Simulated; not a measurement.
# TePt: interstitial F

Aim: put interstitial F into a supercell of TePt, relax it, and see where its spin, its levels and any extra charge sit.

The COD entry's cell or inner coordinates are ideal or old and differ from later refinements, so a difference from it is no clean test against experiment.

Computed with an electronic-structure code (DFT PBE, scalar-relativistic, plane waves, PAW, unless a step's input says otherwise).

### 1 Starting point

Symmetry: R-3m, No. 166, trigonal system. The conventional cell has a = 3.963 Å, b = 3.963 Å, c = 19.983 Å, α = 90.00°, β = 90.00°, γ = 120.00°. Te (site symmetry 3m) is surrounded by 3 Pt at 2.59 Å. Around Pt (site symmetry 3m) lie 3 Te at 2.59 Å and 3 Pt at 2.72 Å.

Structure file:

```cif
data_structure
_symmetry_space_group_name_H-M 'P 1'
_symmetry_Int_Tables_number 1
_cell_length_a 7.9263
_cell_length_b 13.5171
_cell_length_c 13.7287
_cell_angle_alpha 94.855
_cell_angle_beta 90.000
_cell_angle_gamma 98.430
_cell_volume 1449.67
loop_
_atom_site_label
_atom_site_type_symbol
_atom_site_fract_x
_atom_site_fract_y
_atom_site_fract_z
_atom_site_occupancy
Te1 Te 0.77575 0.10300 0.92525 1
Te2 Te 0.27575 0.10300 0.92525 1
Te3 Te 0.52575 0.10300 0.67525 1
Te4 Te 0.40075 0.60300 0.80025 1
Te5 Te 0.02575 0.10300 0.67525 1
Te6 Te 0.90075 0.60300 0.80025 1
Te7 Te 0.27575 0.10300 0.42525 1
Te8 Te 0.15075 0.60300 0.55025 1
Te9 Te 0.77575 0.10300 0.42525 1
Te10 Te 0.65075 0.60300 0.55025 1
Te11 Te 0.02575 0.10300 0.17525 1
Te12 Te 0.90075 0.60300 0.30025 1
Te13 Te 0.52575 0.10300 0.17525 1
Te14 Te 0.40075 0.60300 0.30025 1
Te15 Te 0.65075 0.60300 0.05025 1
Te16 Te 0.15075 0.60300 0.05025 1
Te17 Te 0.84925 0.39700 0.94975 1
Te18 Te 0.34925 0.39700 0.94975 1
Te19 Te 0.59925 0.39700 0.69975 1
Te20 Te 0.47425 0.89700 0.82475 1
Te21 Te 0.09925 0.39700 0.69975 1
Te22 Te 0.97425 0.89700 0.82475 1
Te23 Te 0.34925 0.39700 0.44975 1
Te24 Te 0.22425 0.89700 0.57475 1
Te25 Te 0.84925 0.39700 0.44975 1
Te26 Te 0.72425 0.89700 0.57475 1
Te27 Te 0.09925 0.39700 0.19975 1
Te28 Te 0.97425 0.89700 0.32475 1
Te29 Te 0.59925 0.39700 0.19975 1
Te30 Te 0.47425 0.89700 0.32475 1
Te31 Te 0.72425 0.89700 0.07475 1
Te32 Te 0.22425 0.89700 0.07475 1
Pt1 Pt 0.67362 0.69450 0.89121 1
Pt2 Pt 0.17363 0.69450 0.89121 1
Pt3 Pt 0.42363 0.69450 0.64121 1
Pt4 Pt 0.29863 0.19450 0.76621 1
Pt5 Pt 0.92362 0.69450 0.64121 1
Pt6 Pt 0.79862 0.19450 0.76621 1
Pt7 Pt 0.17363 0.69450 0.39121 1
Pt8 Pt 0.04863 0.19450 0.51621 1
Pt9 Pt 0.67362 0.69450 0.39121 1
Pt10 Pt 0.54862 0.19450 0.51621 1
Pt11 Pt 0.92362 0.69450 0.14121 1
Pt12 Pt 0.79862 0.19450 0.26621 1
Pt13 Pt 0.42362 0.69450 0.14121 1
Pt14 Pt 0.29862 0.19450 0.26621 1
Pt15 Pt 0.54862 0.19450 0.01621 1
Pt16 Pt 0.04862 0.19450 0.01621 1
Pt17 Pt 0.95137 0.80550 0.98379 1
Pt18 Pt 0.45137 0.80550 0.98379 1
Pt19 Pt 0.70138 0.80550 0.73379 1
Pt20 Pt 0.57638 0.30550 0.85879 1
Pt21 Pt 0.20137 0.80550 0.73379 1
Pt22 Pt 0.07637 0.30550 0.85879 1
Pt23 Pt 0.45137 0.80550 0.48379 1
Pt24 Pt 0.32637 0.30550 0.60879 1
Pt25 Pt 0.95138 0.80550 0.48379 1
Pt26 Pt 0.82638 0.30550 0.60879 1
Pt27 Pt 0.20137 0.80550 0.23379 1
Pt28 Pt 0.07637 0.30550 0.35879 1
Pt29 Pt 0.70138 0.80550 0.23379 1
Pt30 Pt 0.57638 0.30550 0.35879 1
Pt31 Pt 0.82638 0.30550 0.10879 1
Pt32 Pt 0.32638 0.30550 0.10879 1
```

The runs take a perfect supercell of 64 atoms; the defect goes to fractional position (0.750, 0.500, 0.500).

### 2 The perfect supercell

input.yaml reads:

```yaml
crystal:
  lattice:
    - [3.963132, 6.864345, 0.0]
    - [0.0, -2.288115, -13.322067]
    - [-11.889397, 6.864346, 0.0]
  atoms:
    - { symbol: Te, position: [0.77575, 0.103, 0.92525] }
    - { symbol: Te, position: [0.27575, 0.103, 0.92525] }
    - { symbol: Te, position: [0.52575, 0.103, 0.67525] }
    - { symbol: Te, position: [0.40075, 0.603, 0.80025] }
    - { symbol: Te, position: [0.02575, 0.103, 0.67525] }
    - { symbol: Te, position: [0.90075, 0.603, 0.80025] }
    - { symbol: Te, position: [0.27575, 0.103, 0.42525] }
    - { symbol: Te, position: [0.15075, 0.603, 0.55025] }
    - { symbol: Te, position: [0.77575, 0.103, 0.42525] }
    - { symbol: Te, position: [0.65075, 0.603, 0.55025] }
    - { symbol: Te, position: [0.02575, 0.103, 0.17525] }
    - { symbol: Te, position: [0.90075, 0.603, 0.30025] }
    - { symbol: Te, position: [0.52575, 0.103, 0.17525] }
    - { symbol: Te, position: [0.40075, 0.603, 0.30025] }
    - { symbol: Te, position: [0.65075, 0.603, 0.05025] }
    - { symbol: Te, position: [0.15075, 0.603, 0.05025] }
    - { symbol: Te, position: [0.84925, 0.397, 0.94975] }
    - { symbol: Te, position: [0.34925, 0.397, 0.94975] }
    - { symbol: Te, position: [0.59925, 0.397, 0.69975] }
    - { symbol: Te, position: [0.47425, 0.897, 0.82475] }
    - { symbol: Te, position: [0.09925, 0.397, 0.69975] }
    - { symbol: Te, position: [0.97425, 0.897, 0.82475] }
    - { symbol: Te, position: [0.34925, 0.397, 0.44975] }
    - { symbol: Te, position: [0.22425, 0.897, 0.57475] }
    - { symbol: Te, position: [0.84925, 0.397, 0.44975] }
    - { symbol: Te, position: [0.72425, 0.897, 0.57475] }
    - { symbol: Te, position: [0.09925, 0.397, 0.19975] }
    - { symbol: Te, position: [0.97425, 0.897, 0.32475] }
    - { symbol: Te, position: [0.59925, 0.397, 0.19975] }
    - { symbol: Te, position: [0.47425, 0.897, 0.32475] }
    - { symbol: Te, position: [0.72425, 0.897, 0.07475] }
    - { symbol: Te, position: [0.22425, 0.897, 0.07475] }
    - { symbol: Pt, position: [0.673625, 0.694499, 0.891208] }
    - { symbol: Pt, position: [0.173625, 0.694499, 0.891208] }
    - { symbol: Pt, position: [0.423625, 0.694499, 0.641208] }
    - { symbol: Pt, position: [0.298625, 0.194499, 0.766208] }
    - { symbol: Pt, position: [0.923625, 0.694499, 0.641208] }
    - { symbol: Pt, position: [0.798625, 0.194499, 0.766208] }
    - { symbol: Pt, position: [0.173625, 0.694499, 0.391208] }
    - { symbol: Pt, position: [0.048625, 0.194499, 0.516208] }
    - { symbol: Pt, position: [0.673625, 0.694499, 0.391208] }
    - { symbol: Pt, position: [0.548625, 0.194499, 0.516208] }
    - { symbol: Pt, position: [0.923625, 0.694499, 0.141208] }
    - { symbol: Pt, position: [0.798625, 0.194499, 0.266208] }
    - { symbol: Pt, position: [0.423625, 0.694499, 0.141208] }
    - { symbol: Pt, position: [0.298625, 0.194499, 0.266208] }
    - { symbol: Pt, position: [0.548625, 0.194499, 0.016208] }
    - { symbol: Pt, position: [0.048625, 0.194499, 0.016208] }
    - { symbol: Pt, position: [0.951375, 0.805501, 0.983792] }
    - { symbol: Pt, position: [0.451375, 0.805501, 0.983792] }
    - { symbol: Pt, position: [0.701375, 0.805501, 0.733792] }
    - { symbol: Pt, position: [0.576375, 0.305501, 0.858792] }
    - { symbol: Pt, position: [0.201375, 0.805501, 0.733792] }
    - { symbol: Pt, position: [0.076375, 0.305501, 0.858792] }
    - { symbol: Pt, position: [0.451375, 0.805501, 0.483792] }
    - { symbol: Pt, position: [0.326375, 0.305501, 0.608792] }
    - { symbol: Pt, position: [0.951375, 0.805501, 0.483792] }
    - { symbol: Pt, position: [0.826375, 0.305501, 0.608792] }
    - { symbol: Pt, position: [0.201375, 0.805501, 0.233792] }
    - { symbol: Pt, position: [0.076375, 0.305501, 0.358792] }
    - { symbol: Pt, position: [0.701375, 0.805501, 0.233792] }
    - { symbol: Pt, position: [0.576375, 0.305501, 0.358792] }
    - { symbol: Pt, position: [0.826375, 0.305501, 0.108792] }
    - { symbol: Pt, position: [0.326375, 0.305501, 0.108792] }
basis:
  ecutwfc: 420
  fft_grid_basis: typed
kpoints:
  mp_grid: { grid: [2, 1, 1] }
hamiltonian:
  xc: pbe
  pseudopotentials: { kind: paw }
scf:
  occupations: { method: gaussian, width: 0.05 }
output:
  forces: true
  stress: false
  eigenvalues: true
  bader: false
  write_density: true
  volumetric_format: npy
```

On the command line:

```bash
> dft run input.yaml --threads 8 --pin off --max-ram 16384MiB --backend cpu --events-out ev --progress --plain --runs-dir out
```

The program printed (excerpt; [...] marks lines left out):

```text
Warning: RAYON_NUM_THREADS=8 ignored (pool sized by the plan → 8); use --threads N
[...]
Pseudopotentials: kind: paw
Pseudopotential: Te, paw, valence charge 16, recommended cutoff 420 eV (normal), Te.paw
Pseudopotential: Pt, paw, valence charge 18, recommended cutoff 420 eV (normal), Pt.paw
Functional definition: PBE
[...]
Crystal: 64 atoms, lattice volume = 1449.670 Å³
Basis set: ecut = 420 eV, 28355 PW (Γ), exchange–correlation on 108×192×192 points (8 copies of the dense FFT grid, shifted against one another)
Bands: 653, of which v1, the nominal top of the filled ones, is band 544 counted from 1 (543 counted from 0)
Symmetry: 32 space group operations
Space group: R-3m (ITA 166), of the structure as read, at distance tolerance 1.1e-4 Å
k-points: 2
[...]
SCF iter   1: F=—  HF=-624116.225953 eV  |F-HF|=—  |Δ(HF+E_count)|=         —  Δρ=4.72e-3  dr2=3.37e-1  ethr=1.77e-3  ⟨swp⟩=6.0  Hψ=4840  notcnv=0  defer=26
[...]
SCF iter   8: F=-624116.186676 eV  HF=-624116.186676 eV  |F-HF|=9.78e-9  |Δ(HF+E_count)|=   2.14e-7  Δρ=1.31e-6  dr2=1.89e-8  ethr=9.19e-12  ⟨swp⟩=11.5  Hψ=6638  notcnv=0
[...]
SCF converged after 8 iterations
Free energy (F): -624116.186676 eV
[...]
E sigma→0 (E₀):  -624116.161880 eV
Entropy (-TS):   -0.049593 eV (-0.775 meV/atom)
Fermi energy:    14.567807 eV
[...]
--- Forces (eV/Å), atoms counted from 1 ---
  atom   1  Te     0.08467010    -0.10850858     0.30702696
  atom   2  Te     0.08467010    -0.10850858     0.30702696
  atom   3  Te     0.08467010    -0.10850858     0.30702696
  atom   4  Te     0.08467010    -0.10850858     0.30702696
  atom   5  Te     0.08467010    -0.10850858     0.30702696
  atom   6  Te     0.08467010    -0.10850858     0.30702696
  atom   7  Te     0.08467010    -0.10850858     0.30702696
  atom   8  Te     0.08467010    -0.10850858     0.30702696
[...]
--- Band table (eV) ---
[...]
```

It took 55 s on 8 threads of Arm Neoverse N1, shared host; peak memory 7.2 GiB.

### 3 Relaxing the defect cell

Atoms within 3.2 Å of the site are nudged at random by about 0.03 Å and given small starting moments, so that symmetry and spin can break.

Edit input.yaml of step 2 so:

```diff
@@ -13,7 +13,7 @@
     - { symbol: Te, position: [0.27575, 0.103, 0.42525] }
-    - { symbol: Te, position: [0.15075, 0.603, 0.55025] }
+    - { symbol: Te, position: [0.15075, 0.603, 0.55025], spin: 0.5 }
     - { symbol: Te, position: [0.77575, 0.103, 0.42525] }
-    - { symbol: Te, position: [0.65075, 0.603, 0.55025] }
+    - { symbol: Te, position: [0.6504168779, 0.6023104677, 0.5502504792], spin: 0.5 }
     - { symbol: Te, position: [0.02575, 0.103, 0.17525] }
-    - { symbol: Te, position: [0.90075, 0.603, 0.30025] }
+    - { symbol: Te, position: [0.90075, 0.603, 0.30025], spin: 0.5 }
     - { symbol: Te, position: [0.52575, 0.103, 0.17525] }
@@ -24,3 +24,3 @@
     - { symbol: Te, position: [0.34925, 0.397, 0.94975] }
-    - { symbol: Te, position: [0.59925, 0.397, 0.69975] }
+    - { symbol: Te, position: [0.59925, 0.397, 0.69975], spin: 0.5 }
     - { symbol: Te, position: [0.47425, 0.897, 0.82475] }
@@ -28,5 +28,5 @@
     - { symbol: Te, position: [0.97425, 0.897, 0.82475] }
-    - { symbol: Te, position: [0.34925, 0.397, 0.44975] }
+    - { symbol: Te, position: [0.34925, 0.397, 0.44975], spin: 0.5 }
     - { symbol: Te, position: [0.22425, 0.897, 0.57475] }
-    - { symbol: Te, position: [0.84925, 0.397, 0.44975] }
+    - { symbol: Te, position: [0.8512730972, 0.3953494079, 0.4497307601], spin: 0.5 }
     - { symbol: Te, position: [0.72425, 0.897, 0.57475] }
@@ -42,3 +42,3 @@
     - { symbol: Pt, position: [0.298625, 0.194499, 0.766208] }
-    - { symbol: Pt, position: [0.923625, 0.694499, 0.641208] }
+    - { symbol: Pt, position: [0.923625, 0.694499, 0.641208], spin: 0.5 }
     - { symbol: Pt, position: [0.798625, 0.194499, 0.766208] }
@@ -46,3 +46,3 @@
     - { symbol: Pt, position: [0.048625, 0.194499, 0.516208] }
-    - { symbol: Pt, position: [0.673625, 0.694499, 0.391208] }
+    - { symbol: Pt, position: [0.673625, 0.694499, 0.391208], spin: 0.5 }
     - { symbol: Pt, position: [0.548625, 0.194499, 0.516208] }
@@ -63,3 +63,3 @@
     - { symbol: Pt, position: [0.951375, 0.805501, 0.483792] }
-    - { symbol: Pt, position: [0.826375, 0.305501, 0.608792] }
+    - { symbol: Pt, position: [0.826375, 0.305501, 0.608792], spin: 0.5 }
     - { symbol: Pt, position: [0.201375, 0.805501, 0.233792] }
@@ -67,5 +67,8 @@
     - { symbol: Pt, position: [0.701375, 0.805501, 0.233792] }
-    - { symbol: Pt, position: [0.576375, 0.305501, 0.358792] }
+    - { symbol: Pt, position: [0.576375, 0.305501, 0.358792], spin: 0.5 }
     - { symbol: Pt, position: [0.826375, 0.305501, 0.108792] }
     - { symbol: Pt, position: [0.326375, 0.305501, 0.108792] }
+    - { symbol: F, position: [0.7521232405, 0.5006254487, 0.4983395523], spin: 0.5 }
+magnetization:
+  spin_polarized: true
 basis:
@@ -83,5 +86,10 @@
   stress: false
-  eigenvalues: true
+  eigenvalues: false
   bader: false
-  write_density: true
+  write_density: false
   volumetric_format: npy
+  populations: true
+relax:
+  adjacent_minimum: "off"
+  max_steps: 30
+  f_tol: 0.05
```

On the command line:

```bash
> dft run input.yaml --threads 8 --pin off --max-ram 16384MiB --backend cpu --events-out ev --progress --plain --runs-dir out
```

The program printed:

```text
settings of this run that can trade accuracy for cost: output.eigenvalues: false. Do not mix this run's numbers with those of runs without the same settings; the input reference describes each key
Warning: RAYON_NUM_THREADS=8 ignored (pool sized by the plan → 8); use --threads N
Engine: dft, aarch64-unknown-linux-gnu
[... 3 set-up lines as earlier in the session ...]
Pseudopotential: F, paw, valence charge 7, recommended cutoff 420 eV (normal), F.paw
[... 1 set-up line as earlier in the session ...]
  parameter kappa = 0.804
  parameter beta = 0.06672455060314922
  exchange = pbe_x(kappa = kappa, mu = beta*pi^2/3)
  correlation = pbe_c(beta = beta)
Crystal: 65 atoms, lattice volume = 1449.670 Å³
Basis set: ecut = 420 eV, 28355 PW (Γ), exchange–correlation on 108×192×192 points (8 copies of the dense FFT grid, shifted against one another)
Bands: 661, of which v1, the nominal top of the filled ones, is band 548 counted from 1 (547 counted from 0)
Symmetry: 1 space group operations
Space group: P1 (ITA 1), of the structure as read, at distance tolerance 1.1e-4 Å
Magnetic group: BNS 1.1 (UNI 1), of the structure as read, at distance tolerance 1.1e-4 Å
k-points: 2
Non-local potential: Te, projectors of the file, l = 0: 2, l = 1: 2, l = 2: 2, l = 3: 2
Non-local potential: Pt, projectors of the file, l = 0: 3, l = 1: 2, l = 2: 2, l = 3: 1
Non-local potential: F, projectors of the file, l = 0: 2, l = 1: 2, l = 2: 1
PAW form: soft (Blöchl's): semilocal exchange-correlation on the pseudo side does not see the compensation charge
PAW one-centre angular grid: Te, 590 points (default); XC on 64 Gauss nodes
PAW one-centre angular grid: Pt, 590 points (default); XC on 64 Gauss nodes
PAW one-centre angular grid: F, 110 points (default); XC on 64 Gauss nodes
Initial density: superposition of atomic densities (chi_scale 0.1, normalization cell, long waves 1 % of neutral atoms (reshape's long-wave potential 1.01 eV rms, cloud 1.95 Å wide))
Starting moments: Σ|m| = 5.5 μB on 11 of 65 sites
Initial wavefunctions: pseudopotential atomic-orbital guess
Functional: x = pbe(κ = 0.804, μ = 0.2195149727645171), c = pbe(β = 0.06672455060314922)
SCF iter   1: F=—  HF=-624952.293419 eV  |F-HF|=—  |Δ(HF+E_count)|=         —  Δρ=4.65e-2 (↑4.65e-2 ↓4.17e-2)  dr2=3.44e2  dr2_m=2.82e-1  M=1.696 μB ∫|m|=2.384 μB  β_m=0.30  ethr=3.10e-3  ⟨swp⟩=6.0  Hψ=9729  notcnv=0  defer=21
Mixer restart at iter 1: flushing history
preconditioner: auto → Kerker (q_TF=auto, 2.604 Å⁻¹)  [metal: Δε(μ)=0.012 eV  Ē_g=8.885 eV  σ=0.050 eV  W_gap=0.14  n_scr=438 (ndim 8)  ℏωp=22.2 eV  f_vac=0.009  D(μ)=26.41/eV (n_scr^D=144)]
spin=Collinear: Kerker preconditioning applied to the charge; magnetization (m = ρ↑ − ρ↓) channel mixes plain (no charge-response kernel on spin).
SCF iter   2: F=—  HF=-624939.302573 eV  |F-HF|=—  |Δ(HF+E_count)|=    1.30e1  Δρ=2.60e-2 (↑2.60e-2 ↓2.20e-2)  dr2=2.02e2  dr2_m=1.88e-1  M=1.531 μB ∫|m|=2.017 μB  β_m=0.48  ethr=3.10e-3  ⟨swp⟩=4.2  Hψ=4357  notcnv=0  defer=403
SCF iter   3: F=—  HF=-624924.000471 eV  |F-HF|=—  |Δ(HF+E_count)|=    1.53e1  Δρ=1.15e-2 (↑1.05e-2 ↓1.15e-2)  dr2=6.61e1  dr2_m=9.98e-2  M=0.623 μB ∫|m|=0.890 μB  β_m=0.67  ethr=3.10e-3  ⟨swp⟩=5.5  Hψ=5509  notcnv=0  defer=408
SCF iter   4: F=—  HF=-624918.849709 eV  |F-HF|=—  |Δ(HF+E_count)|=    5.15e0  Δρ=6.76e-3 (↑5.50e-3 ↓6.76e-3)  dr2=4.06e0  dr2_m=2.03e-2  M=-0.133 μB ∫|m|=0.200 μB  β_m=0.77  ethr=3.10e-3  ⟨swp⟩=4.0  Hψ=5277  notcnv=0  defer=407
SCF iter   5: F=—  HF=-624919.585411 eV  |F-HF|=—  |Δ(HF+E_count)|=   7.36e-1  Δρ=2.97e-3 (↑2.97e-3 ↓2.82e-3)  dr2=9.45e-1  dr2_m=1.15e-3  M=-0.067 μB ∫|m|=0.106 μB  β_m=0.84  ethr=3.71e-4  ⟨swp⟩=3.8  Hψ=4183  notcnv=0  defer=407
[... 159 lines left out ...]
    - { symbol: Pt, position: [0.9199573113536337, 0.6975952136268506, 0.1381522848800401] }
    - { symbol: Pt, position: [0.7927377315601568, 0.1906256742451681, 0.26470387268955886] }
    - { symbol: Pt, position: [0.41935749671718936, 0.6953002091185893, 0.13970642275539336] }
    - { symbol: Pt, position: [0.29373172782722234, 0.18896864369478825, 0.26051672998443925] }
    - { symbol: Pt, position: [0.5448435661875736, 0.19459339211636342, 0.014225208662263754] }
    - { symbol: Pt, position: [0.04518632770431746, 0.1940228019653231, 0.016071133278760162] }
    - { symbol: Pt, position: [0.9507035711590708, 0.8084513859107938, 0.9842235855296334] }
    - { symbol: Pt, position: [0.44965419936453244, 0.8064580367229629, 0.9842144155870427] }
    - { symbol: Pt, position: [0.704777973616794, 0.8096064106063797, 0.7378716637970049] }
    - { symbol: Pt, position: [0.5765330173413941, 0.3055391250802065, 0.8595279921990285] }
    - { symbol: Pt, position: [0.2005825091853273, 0.8096528958503145, 0.7383940826501951] }
    - { symbol: Pt, position: [0.07772654175157398, 0.30557095670754075, 0.8600892074853128] }
    - { symbol: Pt, position: [0.45269737796074155, 0.8076415618252422, 0.48694727217239864] }
    - { symbol: Pt, position: [0.3265992650753537, 0.3050670393869346, 0.609904399096958] }
    - { symbol: Pt, position: [0.9527619715820694, 0.8070645835943124, 0.4871658521017779] }
    - { symbol: Pt, position: [0.8264763156883055, 0.30314065376595833, 0.6212163673620011] }
    - { symbol: Pt, position: [0.20060787644478612, 0.8074960981668525, 0.23413489642610003] }
    - { symbol: Pt, position: [0.08369650654727909, 0.29947681405572, 0.3563912336515225] }
    - { symbol: Pt, position: [0.6994865414192559, 0.806879663361157, 0.23539588107569348] }
    - { symbol: Pt, position: [0.5613401217549994, 0.3031307194470363, 0.35464283140598424] }
    - { symbol: Pt, position: [0.8257149373790625, 0.3050446969656069, 0.10990722231386081] }
    - { symbol: Pt, position: [0.3253479629225313, 0.3051373662937639, 0.10944618483718986] }
    - { symbol: F, position: [0.8791912629060069, 0.5057688759130802, 0.4552592510131006] }
--- Löwdin populations: 65 sites ---
  site symbol       q [e]    m [muB]
     0     Te     15.8804     0.0000
     1     Te     15.9148     0.0000
     2     Te     15.8936     0.0000
     3     Te     15.8987     0.0000
     4     Te     15.8900     0.0000
     5     Te     15.9167     0.0000
     6     Te     15.9097    -0.0000
     7     Te     15.8144    -0.0000
     8     Te     15.9026    -0.0000
     9     Te     15.8143     0.0000
    10     Te     15.8872     0.0000
    11     Te     15.7935     0.0000
    12     Te     15.8970     0.0000
    13     Te     15.9002    -0.0000
    14     Te     15.9007    -0.0000
    15     Te     15.9089    -0.0000
    16     Te     15.9038     0.0000
    17     Te     15.8973    -0.0000
    18     Te     15.8953    -0.0000
    19     Te     15.8986     0.0000
    20     Te     15.9134    -0.0000
    21     Te     15.8736     0.0000
    22     Te     15.9424    -0.0000
    23     Te     15.8956    -0.0000
    24     Te     15.3191     0.0000
    25     Te     15.9005    -0.0000
    26     Te     15.9073    -0.0000
    27     Te     15.9191    -0.0000
    28     Te     15.9215     0.0000
    29     Te     15.9059     0.0000
    30     Te     15.8776    -0.0000
    31     Te     15.9018     0.0000
    32     Pt     17.8971    -0.0000
    33     Pt     17.8998    -0.0000
    34     Pt     17.8874     0.0000
    35     Pt     17.8979     0.0000
    36     Pt     17.8906     0.0000
    37     Pt     17.8998     0.0000
    38     Pt     17.8879     0.0000
    39     Pt     17.8953     0.0000
    40     Pt     17.8918    -0.0000
    41     Pt     17.8982    -0.0000
    42     Pt     17.8894     0.0000
    43     Pt     17.8937     0.0000
    44     Pt     17.8884    -0.0000
    45     Pt     17.8955    -0.0000
    46     Pt     17.8848    -0.0000
    47     Pt     17.8916    -0.0000
    48     Pt     17.8997    -0.0000
    49     Pt     17.8932     0.0000
    50     Pt     17.8976    -0.0000
    51     Pt     17.8963    -0.0000
    52     Pt     17.8947     0.0000
    53     Pt     17.8941    -0.0000
    54     Pt     17.8922     0.0000
    55     Pt     17.8951    -0.0000
    56     Pt     17.8902     0.0000
    57     Pt     17.8865     0.0000
    58     Pt     17.8942     0.0000
    59     Pt     17.8963     0.0000
    60     Pt     17.8916     0.0000
    61     Pt     17.8933     0.0000
    62     Pt     17.8979     0.0000
    63     Pt     17.9019    -0.0000
    64      F      7.5467    -0.0000
  spilling = 0.006259 (of n_electrons = 1095.000000)
settings of this run that can trade accuracy for cost: output.eigenvalues: false. Do not mix this run's numbers with those of runs without the same settings; the input reference describes each key
```

Run time: 55 min. Hardware: 8 threads of Arm Neoverse N1, shared host; peak memory 10 GiB.

```
step  energy from step 1 (eV)  largest force component (eV/Å)
   1                    0.000                           7.126
   2                   -2.435                           2.378
   3                   -2.843                           0.546
   4                   -2.885                           0.663
   5                   -2.860                           0.292
   6                   -3.135                           0.159
   7                   -3.143                           0.139
   8                   -3.149                           0.080
   9                   -3.154                           0.152
  10                   -3.175                           0.236
  11                   -3.212                           0.286
  12                   -3.258                           0.348
  13                   -3.377                           0.513
  14                   -3.513                           0.316
  15                   -3.491                           0.281
  16                   -3.545                           0.035
  17                   -3.541                           0.233
  18                   -3.546                           0.087
  19                   -3.545                           0.046
  20                   -3.549                           0.025
```

(Part 1 of 2 ends here.)
